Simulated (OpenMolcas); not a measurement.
# H2Se (hydrogen selenide) at r2SCANh/ANO-RCC-VDZP (DKH8)

Aim: the vertical electron affinity of H2Se (hydrogen selenide) at r2SCANh/ANO-RCC-VDZP (DKH8), from 2 runs. 

The results are computed with OpenMolcas 26.06.

**Experimental background.**

NIST CCCBDB quotes, for the gas: dipole moment 0.63 D.

The results are compared with them further down.

## 1. The structure to begin with

H2Se: 3 atoms, total charge 0, spin state singlet. SMILES: `[SeH2]`. Geometry: relaxed at PBE0-D4/def2-TZVP.

Bond lengths: Se1–H2 1.467 Å, Se1–H3 1.467 Å. Angles: H2–Se1–H3 91.2°.

## 2. Energy and forces at r2SCANh/ANO-RCC-VDZP (DKH8)

The input, coord.xyz:

```xyz
3

Se     0.560660    -0.274700     0.280190
H      0.045430     1.091880     0.143880
H     -0.606090    -0.817190    -0.424060
```

The input, job.input:

```
&GATEWAY
COORD=coord.xyz
BASIS=ANO-RCC-VDZP
GROUP=NoSym
&SEWARD
RELATIVISTIC=R08O02
EXPERT
&SCF
KSDFT=HYB_MGGA_XC_R2SCANH
PRORBITALS=1 1
&ALASKA
```

Run with:

```bash
$ export MOLCAS_MEM=1860
$ pymolcas job.input > job.log
```

What it wrote:

```text
--- Start Module: gateway ---
[...]
--- Stop Module: gateway /rc=_RC_ALL_IS_WELL_ ---
[...]
 ###    WARNING:  EXPERT option is ON!                                       ###
 ###############################################################################
               SEWARD will generate:
[...]
      Basis functions           37
[...]
--- Start Module: scf ---
[...]
       Convergence after   9 Iterations
[...]
::    Total KS-DFT energy                           -2431.1159663506
[...]
      Total spin, S                                     0.0000000000
[...]
      Total electronic charge=   36.000000
      Total            charge=   -0.000000
[...]
      Dipole Moment (debye):
      Origin of the operator (angstrom)=    0.5400   -0.2646    0.2699
                   X= -5.9560E-01               Y=  2.9181E-01               Z= -2.9765E-01           Total=  7.2697E-01
      Quadrupole Moment (debye*angstrom):
[...]
--- Stop Module: scf /rc=_RC_ALL_IS_WELL_ ---
[...]
--- Start Module: alaska ---
[...]
 *              Molecular gradients               *
 **************************************************
  Irreducible representation: a
 ------------------------------------------------------------------------------------------
                              X                       Y                       Z
 ------------------------------------------------------------------------------------------
  SE1              -2.95026495679807E-03    1.44042267527400E-03   -1.47492926750736E-03
  H2                1.22834251805370E-03   -1.43680514161471E-03    5.23045846483661E-04
  H3                1.72192243873948E-03   -3.61753361355355E-06    9.51883421030253E-04
 ------------------------------------------------------------------------------------------
--- Stop Module: alaska /rc=_RC_ALL_IS_WELL_ ---
[...]
```

Run time: 7.5 s. Hardware: 1 thread of Arm Neoverse V1, shared host; peak memory 0.41 GiB.

## 3. The doublet anion, same level

coord.xyz is that of step 2.

The input, job.input:

```
&GATEWAY
COORD = coord.xyz
BASIS = ANO-RCC-VDZP
GROUP = NoSym
&SEWARD
RELATIVISTIC = R08O02
EXPERT
&SCF
UHF
CHARGE = -1
SPIN = 2
KSDFT = HYB_MGGA_XC_R2SCANH
PRORBITALS = 1 1
&ALASKA
```

Run with:

```bash
$ export MOLCAS_MEM=1860
$ pymolcas job.input > job.log
```

What it wrote:

```text
--- Start Module: gateway ---
[...]
--- Stop Module: gateway /rc=_RC_ALL_IS_WELL_ ---
[...]
 ###    WARNING:  EXPERT option is ON!                                       ###
 ###############################################################################
               SEWARD will generate:
[...]
      Basis functions           37
[...]
--- Start Module: scf ---
[...]
       Convergence after  14 Iterations
[...]
::    Total KS-DFT energy                           -2431.0691741296
[...]
      Total spin, S                                     0.5013261367
[...]
      Total electronic charge=   37.000000
      Total            charge=   -1.000000
[...]
      Dipole Moment (debye):
      Origin of the operator (angstrom)=    0.5400   -0.2646    0.2699
                   X=  1.1342E+00               Y= -5.5573E-01               Z=  5.6682E-01           Total=  1.3844E+00
      Center of Charge (angstrom)
[...]
--- Stop Module: scf /rc=_RC_ALL_IS_WELL_ ---
[...]
--- Start Module: alaska ---
[...]
 *              Molecular gradients               *
 **************************************************
  Irreducible representation: a
 ------------------------------------------------------------------------------------------
                              X                       Y                       Z
 ------------------------------------------------------------------------------------------
  SE1              -1.27647733950200E-01    6.25334167815566E-02   -6.37920914105434E-02
  H2                3.36794626132990E-02   -1.19584916953119E-01    5.61982324462451E-03
  H3                9.39682713368786E-02    5.70515001715755E-02    5.81722681659302E-02
 ------------------------------------------------------------------------------------------
--- Stop Module: alaska /rc=_RC_ALL_IS_WELL_ ---
[...]
```

Wall time 9.3 s (1 thread of Arm Neoverse V1, shared host); peak memory 0.41 GiB.

## 4. Summary of results

Level: r2SCANh/ANO-RCC-VDZP (DKH8).

| quantity | value |
| --- | --- |
| singlet H2Se: total energy | -2431.11597 Eh |
| singlet H2Se: dipole moment | 0.73 D |
| singlet H2Se: HOMO energy | -6.56 eV |
| singlet H2Se: LUMO energy | -0.13 eV |
| singlet H2Se: HOMO–LUMO gap | 6.43 eV |
| singlet H2Se: largest force on an atom | 0.185 eV/Å |
| doublet anion: total energy | -2431.06917 Eh |
| doublet anion: HOMO energy (highest over α and β) | 2.90 eV |
| doublet anion: LUMO energy (lowest over α and β) | 4.62 eV |
| doublet anion: ⟨S²⟩ | 0.753 |
| vertical electron affinity (to the doublet anion) | -1.273 eV |

This program's gradients are faulty for this kind of reference, so any forces in the log (doublet anion) can't be trusted; the energy can. The anion lies 1.27 eV (29 kcal/mol) above the neutral: the electron isn't bound at this level, and such a value depends on the basis. Without diffuse functions anions come out too high. At r2SCANh/ANO-RCC-VDZP: Experiment gives 0.63 D for the dipole moment (NIST CCCBDB), so the computed value is 0.10 D (15 %) too high. The HOMO (doublet anion) lies at positive energy, 2.90 eV; only total energies tell whether the electron is bound.
